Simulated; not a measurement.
# CaCu4Bi: a trial structure relaxed, part 2 of 3

The task: take a trial cell of CaCu4Bi to zero force and stress.

DFT PBE, scalar-relativistic, plane waves, PAW. Earlier steps stand in the parts before.

## (3) Relaxation on the finer mesh

File input.yaml:

```yaml
crystal:
  lattice:
    - [0.0, 3.68480016, 3.68480016]
    - [3.68480016, 0.0, 3.68480016]
    - [3.68480016, 3.68480016, 0.0]
  atoms:
    - { symbol: Ca, position: [0.75, 0.75, 0.75] }
    - { symbol: Cu, position: [0.37538324, 0.37538324, 0.87385029] }
    - { symbol: Cu, position: [0.87385029, 0.37538324, 0.37538324] }
    - { symbol: Cu, position: [0.37538324, 0.37538324, 0.37538324] }
    - { symbol: Cu, position: [0.37538324, 0.87385029, 0.37538324] }
    - { symbol: Bi, position: [0.0, 0.0, 0.0] }
basis:
  ecutwfc: 420
kpoints:
  mp_grid: { grid: [10, 10, 10] }
hamiltonian:
  xc: pbe
scf:
  occupations: { method: gaussian, width: 0.1 }
output:
  forces: true
  stress: true
  eigenvalues: true
relax:
  adjacent_minimum: "off"
  f_tol: 0.01
  max_steps: 80
  cell: { stress_tol: 0.05 }
```

Command:

```bash
> dft run input.yaml --threads 1 --pin off --max-ram 2560MiB --backend cpu --events-out ev --progress --plain --runs-dir out
```

The log of the run:

```text
Warning: RAYON_NUM_THREADS=1 ignored (pool sized by the plan → 1); use --threads N
Engine: dft, x86_64-unknown-linux-gnu
Pseudopotentials: kind: paw
Pseudopotential: Ca, paw, valence charge 10, recommended cutoff 420 eV (normal), Ca.paw
Pseudopotential: Cu, paw, valence charge 19, recommended cutoff 420 eV (normal), Cu.paw
Pseudopotential: Bi, paw, valence charge 15, recommended cutoff 420 eV (normal), Bi.paw
Functional definition: PBE
  parameter kappa = 0.804
  parameter beta = 0.06672455060314922
  exchange = pbe_x(kappa = kappa, mu = beta*pi^2/3)
  correlation = pbe_c(beta = beta)
Crystal: 6 atoms, lattice volume = 100.063 Å³
Basis set: ecut = 420 eV, 1917 PW (Γ), exchange–correlation on 72×72×72 points (8 copies of the dense FFT grid, shifted against one another)
Bands: 61, of which v1, the nominal top of the filled ones, is band 51 counted from 1 (50 counted from 0)
Symmetry: 24 space group operations
Space group: F-43m (ITA 216), of the structure as read, at distance tolerance 4.6e-5 Å
k-points: 47 of 1000 (time reversal used)
Non-local potential: Ca, projectors of the file, l = 0: 3, l = 1: 2, l = 2: 2
Non-local potential: Cu, projectors of the file, l = 0: 3, l = 1: 2, l = 2: 3, l = 3: 1
Non-local potential: Bi, projectors of the file, l = 0: 2, l = 1: 2, l = 2: 2, l = 3: 2
PAW form: soft (Blöchl's): semilocal exchange-correlation on the pseudo side does not see the compensation charge
PAW one-centre angular grid: Ca, 110 points (default); XC on 64 Gauss nodes
PAW one-centre angular grid: Cu, 590 points (default); XC on 64 Gauss nodes
PAW one-centre angular grid: Bi, 590 points (default); XC on 64 Gauss nodes
Initial density: superposition of atomic densities (neutral atoms: chi_scale 0, normalization atom), corrected by the library's trained network
Initial wavefunctions: pseudopotential atomic-orbital guess
Functional: x = pbe(κ = 0.804, μ = 0.2195149727645171), c = pbe(β = 0.06672455060314922)
SCF iter   1: F=—  HF=-40714.831498 eV  |F-HF|=—  |Δ(HF+E_count)|=         —  Δρ=1.73e-3  dr2=3.45e-3  ethr=1.77e-3  ⟨swp⟩=7.7  Hψ=12018  notcnv=0  defer=30
preconditioner: auto → Kerker (q_TF=auto, 2.733 Å⁻¹)  [metal: Δε(μ)=0.013 eV  Ē_g=11.741 eV  σ=0.100 eV  W_gap=0.07  n_scr=26 (ndim 8)  ℏωp=30.4 eV  f_vac=0.000  D(μ)=1.73/eV (n_scr^D=14)]
SCF iter   2: F=—  HF=-40714.833069 eV  |F-HF|=—  |Δ(HF+E_count)|=   1.57e-3  Δρ=1.59e-3  dr2=2.13e-3  ethr=3.41e-6  ⟨swp⟩=2.0  Hψ=4947  notcnv=0  defer=36
SCF iter   3: F=—  HF=-40714.832836 eV  |F-HF|=—  |Δ(HF+E_count)|=   2.33e-4  Δρ=5.97e-4  dr2=4.48e-4  ethr=2.11e-6  ⟨swp⟩=2.1  Hψ=3510  notcnv=0  defer=36
SCF iter   4: F=—  HF=-40714.832781 eV  |F-HF|=—  |Δ(HF+E_count)|=   5.52e-5  Δρ=2.64e-4  dr2=1.21e-4  ethr=4.43e-7  ⟨swp⟩=2.6  Hψ=4110  notcnv=0  defer=36
SCF iter   5: F=—  HF=-40714.832766 eV  |F-HF|=—  |Δ(HF+E_count)|=   1.48e-5  Δρ=1.01e-4  dr2=1.19e-5  ethr=1.20e-7  ⟨swp⟩=2.0  Hψ=3702  notcnv=0  defer=36
SCF iter   6: F=—  HF=-40714.832745 eV  |F-HF|=—  |Δ(HF+E_count)|=   2.17e-5  Δρ=2.92e-5  dr2=7.65e-7  ethr=1.18e-8  ⟨swp⟩=2.0  Hψ=3845  notcnv=0  defer=36
SCF iter   7: F=-40714.832745 eV  HF=-40714.832745 eV  |F-HF|=3.86e-8  |Δ(HF+E_count)|=   1.52e-8  Δρ=5.56e-6  dr2=4.89e-8  ethr=9.90e-11  ⟨swp⟩=8.0  Hψ=14141  notcnv=0
SCF 1 converged in 7 iterations: F = -40714.832745 eV  dr2 = 4.89e-8
relax step   1: F+E_penalty+E_count = -40714.83274464 eV  Δ(F+E_penalty+E_count) = +0.000e0 eV  max|allowed force component| = 3.084e-2 eV/Å  Δτ_max = 0.0000 Å  P = +2.691 GPa  Ω = 100.063 Å³  (7 SCF iters, dr2 threshold 1.00e-7 eV, accepted)
Crystal: 6 atoms, lattice volume = 103.237 Å³
Basis set: ecut = 420 eV, 1989 PW (Γ), exchange–correlation on 72×72×72 points (8 copies of the dense FFT grid, shifted against one another)
Initial density: handed on by an earlier stage of this run
Initial wavefunctions: those handed on with the density
iter 1 solved again at ethr=9.80e-5 eV; its pass at ethr=3.10e-3 eV (dr2=9.90e-2 eV) is discarded
SCF iter   1: F=—  HF=-40714.876835 eV  |F-HF|=—  |Δ(HF+E_count)|=         —  Δρ=1.09e-2  dr2=9.96e-2  ethr=9.80e-5  ⟨swp⟩=1.7  Hψ=11780  notcnv=0
preconditioner: auto → Kerker (q_TF=auto, 2.718 Å⁻¹)  [metal: Δε(μ)=0.015 eV  Ē_g=11.688 eV  σ=0.100 eV  W_gap=0.09  n_scr=26 (ndim 8)  ℏωp=29.9 eV  f_vac=0.000  D(μ)=1.80/eV (n_scr^D=14)]
SCF iter   2: F=—  HF=-40714.862171 eV  |F-HF|=—  |Δ(HF+E_count)|=   1.47e-2  Δρ=1.86e-3  dr2=7.48e-3  ethr=9.80e-5  ⟨swp⟩=2.0  Hψ=4152  notcnv=0
SCF iter   3: F=—  HF=-40714.859519 eV  |F-HF|=—  |Δ(HF+E_count)|=   2.65e-3  Δρ=1.68e-3  dr2=5.15e-3  ethr=7.40e-6  ⟨swp⟩=2.0  Hψ=3755  notcnv=0
SCF iter   4: F=—  HF=-40714.858500 eV  |F-HF|=—  |Δ(HF+E_count)|=   1.02e-3  Δρ=5.26e-4  dr2=4.19e-4  ethr=5.10e-6  ⟨swp⟩=2.1  Hψ=3487  notcnv=0
SCF iter   5: F=—  HF=-40714.858486 eV  |F-HF|=—  |Δ(HF+E_count)|=   1.50e-5  Δρ=1.28e-4  dr2=4.10e-5  ethr=4.15e-7  ⟨swp⟩=2.0  Hψ=3931  notcnv=0
SCF iter   6: F=—  HF=-40714.858484 eV  |F-HF|=—  |Δ(HF+E_count)|=   1.57e-6  Δρ=3.53e-5  dr2=1.95e-6  ethr=4.06e-8  ⟨swp⟩=2.0  Hψ=4035  notcnv=0
SCF iter   7: F=-40714.858484 eV  HF=-40714.858484 eV  |F-HF|=4.53e-9  |Δ(HF+E_count)|=   3.43e-7  Δρ=1.06e-5  dr2=1.03e-7  ethr=5.94e-10  ⟨swp⟩=6.9  Hψ=12114  notcnv=0
SCF 2 converged in 7 iterations: F = -40714.858484 eV  dr2 = 1.03e-7
relax step   2: F+E_penalty+E_count = -40714.85848362 eV  Δ(F+E_penalty+E_count) = -2.574e-2 eV  max|allowed force component| = 2.123e-2 eV/Å  Δτ_max = 0.0024 Å  P = +0.059 GPa  Ω = 103.237 Å³  energy of the carried Pulay correction = -1.178e-3 eV  (7 SCF iters, dr2 threshold 6.00e-7 eV, accepted)
Crystal: 6 atoms, lattice volume = 103.328 Å³
iter 1 solved again at ethr=8.53e-8 eV; its pass at ethr=3.10e-3 eV (dr2=8.62e-5 eV) is discarded
SCF iter   1: F=—  HF=-40714.858675 eV  |F-HF|=—  |Δ(HF+E_count)|=         —  Δρ=3.31e-4  dr2=7.69e-5  ethr=8.53e-8  ⟨swp⟩=2.0  Hψ=10556  notcnv=0
preconditioner: auto → Kerker (q_TF=auto, 2.718 Å⁻¹)  [metal: Δε(μ)=0.020 eV  Ē_g=11.592 eV  σ=0.100 eV  W_gap=0.11  n_scr=26 (ndim 8)  ℏωp=29.9 eV  f_vac=0.000  D(μ)=1.82/eV (n_scr^D=14)]
SCF iter   2: F=—  HF=-40714.858660 eV  |F-HF|=—  |Δ(HF+E_count)|=   1.43e-5  Δρ=1.04e-4  dr2=7.91e-6  ethr=7.62e-8  ⟨swp⟩=2.0  Hψ=3656  notcnv=0
SCF iter   3: F=—  HF=-40714.858636 eV  |F-HF|=—  |Δ(HF+E_count)|=   2.39e-5  Δρ=5.96e-5  dr2=3.67e-6  ethr=7.83e-9  ⟨swp⟩=2.0  Hψ=3701  notcnv=0
SCF iter   4: F=—  HF=-40714.858636 eV  |F-HF|=—  |Δ(HF+E_count)|=   6.38e-7  Δρ=1.52e-5  dr2=3.14e-7  ethr=3.63e-9  ⟨swp⟩=2.8  Hψ=5039  notcnv=0
iter 5 did not close the SCF: its close was put off for the readings that it lacked (scf_convergence_deferred on its scf_iter line)
SCF iter   5: F=-40714.858636 eV  HF=-40714.858636 eV  |F-HF|=7.63e-9  |Δ(HF+E_count)|=   3.67e-8  Δρ=3.06e-6  dr2=1.60e-8  ethr=3.11e-10  ⟨swp⟩=2.0  Hψ=3926  notcnv=0
SCF iter   6: F=-40714.858636 eV  HF=-40714.858636 eV  |F-HF|=2.07e-9  |Δ(HF+E_count)|=   1.72e-9  Δρ=1.43e-6  dr2=3.09e-9  ethr=1.59e-11  ⟨swp⟩=2.5  Hψ=9571  notcnv=0
SCF 3 converged in 6 iterations: F = -40714.858636 eV  dr2 = 3.09e-9
relax step   3: F+E_penalty+E_count = -40714.85863574 eV  Δ(F+E_penalty+E_count) = -1.521e-4 eV  max|allowed force component| = 1.384e-2 eV/Å  Δτ_max = 0.0014 Å  P = -0.006 GPa  Ω = 103.328 Å³  energy of the carried Pulay correction = -1.212e-3 eV  (6 SCF iters, dr2 threshold 2.82e-8 eV, accepted)
Crystal: 6 atoms, lattice volume = 103.345 Å³
iter 1 solved again at ethr=3.32e-8 eV; its pass at ethr=3.10e-3 eV (dr2=3.35e-5 eV) is discarded
SCF iter   1: F=—  HF=-40714.858798 eV  |F-HF|=—  |Δ(HF+E_count)|=         —  Δρ=2.89e-4  dr2=3.38e-5  ethr=3.32e-8  ⟨swp⟩=3.0  Hψ=10350  notcnv=0
preconditioner: auto → Kerker (q_TF=auto, 2.718 Å⁻¹)  [metal: Δε(μ)=0.018 eV  Ē_g=11.589 eV  σ=0.100 eV  W_gap=0.10  n_scr=26 (ndim 8)  ℏωp=29.9 eV  f_vac=0.000  D(μ)=1.83/eV (n_scr^D=14)]
SCF iter   2: F=—  HF=-40714.858782 eV  |F-HF|=—  |Δ(HF+E_count)|=   1.61e-5  Δρ=1.62e-4  dr2=1.18e-5  ethr=3.32e-8  ⟨swp⟩=1.0  Hψ=2867  notcnv=0
SCF iter   3: F=—  HF=-40714.858752 eV  |F-HF|=—  |Δ(HF+E_count)|=   3.02e-5  Δρ=3.26e-5  dr2=1.08e-6  ethr=1.17e-8  ⟨swp⟩=2.0  Hψ=4972  notcnv=0
SCF iter   4: F=—  HF=-40714.858752 eV  |F-HF|=—  |Δ(HF+E_count)|=   1.76e-7  Δρ=1.59e-5  dr2=4.03e-7  ethr=1.07e-9  ⟨swp⟩=2.0  Hψ=3917  notcnv=0
SCF iter   5: F=—  HF=-40714.858752 eV  |F-HF|=—  |Δ(HF+E_count)|=   8.10e-8  Δρ=7.33e-6  dr2=6.82e-8  ethr=3.99e-10  ⟨swp⟩=2.1  Hψ=3514  notcnv=0
SCF iter   6: F=-40714.858752 eV  HF=-40714.858752 eV  |F-HF|=3.12e-9  |Δ(HF+E_count)|=   1.08e-8  Δρ=1.64e-6  dr2=3.69e-9  ethr=1.18e-11  ⟨swp⟩=3.1  Hψ=11402  notcnv=0
SCF 4 converged in 6 iterations: F = -40714.858752 eV  dr2 = 3.69e-9
relax step   4: F+E_penalty+E_count = -40714.85875178 eV  Δ(F+E_penalty+E_count) = -1.160e-4 eV  max|allowed force component| = 8.016e-4 eV/Å  Δτ_max = 0.0024 Å  P = -0.012 GPa  Ω = 103.345 Å³  energy of the carried Pulay correction = -1.218e-3 eV  (6 SCF iters, dr2 threshold 1.20e-8 eV, accepted)
Initial wavefunctions: pseudopotential atomic-orbital guess (no wavefunctions were taken with the density)
iter 1 solved again at ethr=3.30e-6 eV; its pass at ethr=3.10e-3 eV (dr2=3.33e-3 eV) is discarded
SCF iter   1: F=—  HF=-40714.857656 eV  |F-HF|=—  |Δ(HF+E_count)|=         —  Δρ=6.94e-4  dr2=1.10e-5  ethr=3.30e-6  ⟨swp⟩=2.2  Hψ=17215  notcnv=0
eigensolver tolerance schedule: the retry pair's looser diagonalisation over-reported the residual by 302.99 of it (diagonalisation noise at 0.48 of the residual, at the tolerance the schedule requests for it); recorded, not acted on — ethr = c·dr2/N_el stays at c = 1.0e-1
SCF iter   2: F=—  HF=-40714.859289 eV  |F-HF|=—  |Δ(HF+E_count)|=   1.63e-3  Δρ=3.53e-4  dr2=3.16e-6  ethr=1.09e-8  ⟨swp⟩=2.2  Hψ=5244  notcnv=0
SCF iter   3: F=—  HF=-40714.859827 eV  |F-HF|=—  |Δ(HF+E_count)|=   5.38e-4  Δρ=2.51e-5  dr2=2.05e-7  ethr=3.13e-9  ⟨swp⟩=2.3  Hψ=4061  notcnv=0
SCF iter   4: F=—  HF=-40714.859827 eV  |F-HF|=—  |Δ(HF+E_count)|=   8.30e-7  Δρ=2.94e-6  dr2=6.50e-9  ethr=2.03e-10  ⟨swp⟩=2.0  Hψ=4593  notcnv=0
SCF iter   5: F=—  HF=-40714.859827 eV  |F-HF|=—  |Δ(HF+E_count)|=   2.59e-9  Δρ=1.35e-6  dr2=1.46e-9  ethr=6.44e-12  ⟨swp⟩=2.0  Hψ=4032  notcnv=0
SCF iter   6: F=—  HF=-40714.859827 eV  |F-HF|=—  |Δ(HF+E_count)|=  4.66e-10  Δρ=8.79e-7  dr2=7.88e-10  ethr=1.45e-12  ⟨swp⟩=1.7  Hψ=3797  notcnv=0
SCF iter   7: F=—  HF=-40714.859827 eV  |F-HF|=—  |Δ(HF+E_count)|=  2.26e-10  Δρ=2.31e-7  dr2=1.23e-10  ethr=1.00e-12  ⟨swp⟩=1.0  Hψ=2869  notcnv=0
SCF iter   8: F=-40714.859827 eV  HF=-40714.859827 eV  |F-HF|=2.18e-11  |Δ(HF+E_count)|=  2.18e-11  Δρ=1.10e-7  dr2=2.18e-11  ethr=1.00e-12  ⟨swp⟩=4.0  Hψ=8909  notcnv=0
SCF 5 converged in 8 iterations: F = -40714.859827 eV  dr2 = 2.18e-11
relax step   5: F+E_penalty+E_count = -40714.85982742 eV  Δ(F+E_penalty+E_count) = -1.076e-3 eV  max|allowed force component| = 8.257e-4 eV/Å  Δτ_max = 0.0000 Å  P = -0.024 GPa  Ω = 103.345 Å³  stress off target by 2.45e-2 GPa  SCF on the basis re-selected at this cell (its energy is not comparable with the rows above)  (8 SCF iters)
basis re-selected at this cell: Δ(F+E_penalty+E_count) = -1.076e-3 eV, ΔP = -0.013 GPa vs the last step (what re-selecting the basis moved, of the pressure what is left beyond the Pulay correction that the steps carried, after the strain that the cell walked since its last selection, with what the two solves' SCF thresholds leave and, on support functions, any second-order correction that the steps lacked; it is no measure of the basis error at this ecutwfc). This SCF's stress stands 2.45e-2 GPa from its target on what of the cell is left free (relax.cell.stress_tol is 5.00e-2 GPa) and its largest allowed force component is 8.26e-4 eV/Å (relax.f_tol is 1.00e-2 eV/Å): within both
SCF converged after 8 iterations
Free energy (F): -40714.859827 eV
Harris-Foulkes:  -40714.859827 eV  (|F-HF|=2.18e-11)
Internal energy: -40714.850696 eV  (E = F + TS)
E sigma→0 (E₀):  -40714.855261 eV
Entropy (-TS):   -0.009132 eV (-1.522 meV/atom)
Fermi energy:    13.625277 eV
--- Per-component energies (eV) ---
  E_band       = -1818.489407
  E_kinetic    = 1782.370803
  E_local      = -21732.681567  (includes V_loc(G=0)·N_el)
  E_nonlocal   = 2190.139238
  E_hartree    = 9445.791893
  E_xc         = -645.506532
  E_vxc        = -776.061230  (∫ρ·V_xc dr)
  E_paw        = -18181.584555  (= ΣΔE_a)
  E_vpaw       = -2173.841623  (= ΣTr[D̂ρ^β])
  E_aug_tail   = 0.000705  (compensation charges beyond the density's cutoff)
  E_ewald      = -13573.380680
  E_smearing   = -0.009132  (= −TS)
  E_closure    = 0.000000  (closes the sum)
  Σ components = -40714.859827   (vs F -40714.859827, Δ=0.00e0)
--- Forces (eV/Å), atoms counted from 1 ---
  atom   1  Ca    -0.00000000    -0.00000000     0.00000000
  atom   2  Cu    -0.00082569    -0.00082569     0.00082569
  atom   3  Cu     0.00082569    -0.00082569    -0.00082569
  atom   4  Cu     0.00082569     0.00082569     0.00082569
  atom   5  Cu    -0.00082569     0.00082569    -0.00082569
  atom   6  Bi    -0.00000000     0.00000000     0.00000000
  max |Σ_I F_I| component: 1.29e-16 eV/Å
--- Stress (GPa, compression-positive) ---
       -0.024474      -0.000000       0.000000
       -0.000000      -0.024474       0.000000
        0.000000       0.000000      -0.024474
  P = ⅓ Tr σ = -0.0245 GPa (-0.245 kbar)
--- Band table (eV; the first three rows and the last of 47) ---
  k-point 0: bands = ["-99.0375", "-99.0316", "-99.0316", "-99.0316", "-56.4329", "-56.4329", "-56.4329", "-56.4313", "-56.4313", "-56.4213", "-56.4100", "-56.4100", "-56.4100", "-56.3624", "-56.3624", "-56.3624", "-27.3505", "-9.2754", "-9.2754", "-9.2754", "-9.2326", "-9.2326", "-8.3963", "-8.3963", "-8.3963", "1.7823", "8.1313", "9.4443", "9.4443", "9.4443", "9.6663", "9.6663", "9.6663", "10.1760", "10.1760", "10.6154", "11.1471", "11.1471", "11.1471", "11.2261", "11.2261", "11.2365", "11.2365", "11.2365", "11.8381", "11.8381", "11.8381", "11.9058", "11.9058", "11.9058", "13.6161", "14.4657", "14.4657", "15.5908", "15.5908", "15.5908", "17.4505", "17.4505", "17.4505", "19.6548", "19.6548"]
  k-point 1: bands = ["-99.0374", "-99.0317", "-99.0316", "-99.0316", "-56.4327", "-56.4326", "-56.4326", "-56.4310", "-56.4310", "-56.4203", "-56.4105", "-56.4105", "-56.4100", "-56.3636", "-56.3625", "-56.3625", "-27.3505", "-9.2747", "-9.2747", "-9.2730", "-9.2327", "-9.2327", "-8.4005", "-8.3971", "-8.3971", "1.8252", "8.0152", "9.3597", "9.4533", "9.4533", "9.7002", "9.7002", "9.7071", "10.1871", "10.1871", "10.6526", "11.1152", "11.1152", "11.1452", "11.1713", "11.1803", "11.1803", "11.2422", "11.2422", "11.6668", "11.6668", "11.8381", "12.0424", "12.0424", "12.0552", "13.3626", "14.4478", "14.4478", "15.6616", "15.6616", "15.8114", "17.4418", "17.5204", "17.5204", "19.6766", "19.6766"]
  k-point 2: bands = ["-99.0371", "-99.0320", "-99.0316", "-99.0316", "-56.4323", "-56.4322", "-56.4322", "-56.4298", "-56.4298", "-56.4172", "-56.4118", "-56.4118", "-56.4100", "-56.3671", "-56.3629", "-56.3629", "-27.3504", "-9.2728", "-9.2728", "-9.2666", "-9.2328", "-9.2328", "-8.4116", "-8.3992", "-8.3992", "1.9418", "7.7069", "9.3191", "9.4794", "9.4794", "9.7428", "9.7911", "9.7911", "10.2232", "10.2232", "10.6535", "10.9756", "10.9756", "11.0551", "11.1159", "11.1159", "11.1401", "11.2283", "11.2283", "11.5034", "11.5034", "11.8380", "12.0372", "12.1395", "12.1395", "13.3384", "14.4131", "14.4131", "15.7709", "15.8027", "15.8027", "17.7419", "17.7419", "18.1125", "19.7366", "19.7366"]
  k-point 46: bands = ["-99.0349", "-99.0343", "-99.0316", "-99.0316", "-56.4304", "-56.4302", "-56.4265", "-56.4262", "-56.4215", "-56.4196", "-56.4158", "-56.4157", "-56.3940", "-56.3893", "-56.3654", "-56.3654", "-27.3501", "-9.2612", "-9.2610", "-9.2465", "-9.2353", "-9.2328", "-8.4388", "-8.4166", "-8.4161", "2.4293", "7.7580", "8.3070", "8.8689", "9.9053", "10.0640", "10.1490", "10.1880", "10.2236", "10.2712", "10.4351", "10.4840", "10.5828", "10.6443", "10.7591", "10.7879", "10.9571", "10.9594", "11.0899", "11.1219", "11.3063", "11.4027", "11.4067", "11.7219", "12.7718", "14.3208", "14.3543", "15.6486", "16.2929", "17.0237", "17.4598", "18.2860", "18.3130", "19.6198", "19.6983", "20.3025"]
--- Relaxed structure (4 steps of the walk, 4 accepted, 1 SCFs on fresh bases) ---
  F+E_penalty+E_count = -40714.85982742 eV   max|allowed force component| = 8.257e-4 eV/Å   (the final SCF, on the basis selected at the relaxed cell)
  cell:  # Å, volume = 103.3446 Å³
    - [6.273676815502695e-34, 3.724654083538386, 3.7246540835383857]
    - [3.724654083538386, 1.3916734864846085e-33, 3.7246540835383857]
    - [3.724654083538386, 3.724654083538386, 1.6432574806088276e-33]
  atoms:
    - { symbol: Ca, position: [0.7499999999999999, 0.7499999999999999, 0.7500000000000001] }
    - { symbol: Cu, position: [0.37587112954734714, 0.37587112954734714, 0.8723866113579579] }
    - { symbol: Cu, position: [0.8723866113579577, 0.37587112954734714, 0.37587112954734736] }
    - { symbol: Cu, position: [0.37587112954734714, 0.37587112954734714, 0.37587112954734736] }
    - { symbol: Cu, position: [0.37587112954734714, 0.8723866113579577, 0.37587112954734736] }
    - { symbol: Bi, position: [-4.5817939537015836e-18, -4.679872739108997e-18, -4.6014097107830715e-18] }
```

It took 63 s on 1 thread of Intel Xeon 6975P-C (Granite Rapids), shared host; peak memory 0.59 GiB.

Relaxation path:

| step | E - E(step 1) (eV/cell) | largest force component (eV/Å) | pressure (GPa) | volume (Å³) |
| --- | --- | --- | --- | --- |
| 1 | 0.0000 | 0.0308 | 2.69 | 100.06 |
| 2 | -0.0257 | 0.0212 | 0.06 | 103.24 |
| 3 | -0.0259 | 0.0138 | -0.01 | 103.33 |
| 4 | -0.0260 | 0.0008 | -0.01 | 103.34 |
| 5 | -0.0271 | 0.0008 | -0.02 | 103.34 |

Step 1 is the start. Step 5 repeats the geometry before it on a plane-wave basis chosen anew for that cell, so its energy need not be comparable with the rows above.

Lengths and angles in the start's conventional setting:

|  | before | after | change |
| --- | --- | --- | --- |
| a (Å) | 7.370 | 7.449 | +1.1 % |
| b (Å) | 7.370 | 7.449 | +1.1 % |
| c (Å) | 7.370 | 7.449 | +1.1 % |
| volume (Å³/atom) | 16.68 | 17.22 | +3.3 % |
| shortest distance (Å) | 2.598 | 2.615 | +0.7 % |
| space group (0.01 Å) | F-43m | F-43m | same |

Forces and stress were held to the start's 24 operations: a distortion of lower symmetry was not tested.

(Part 2 of 3 ends here.)
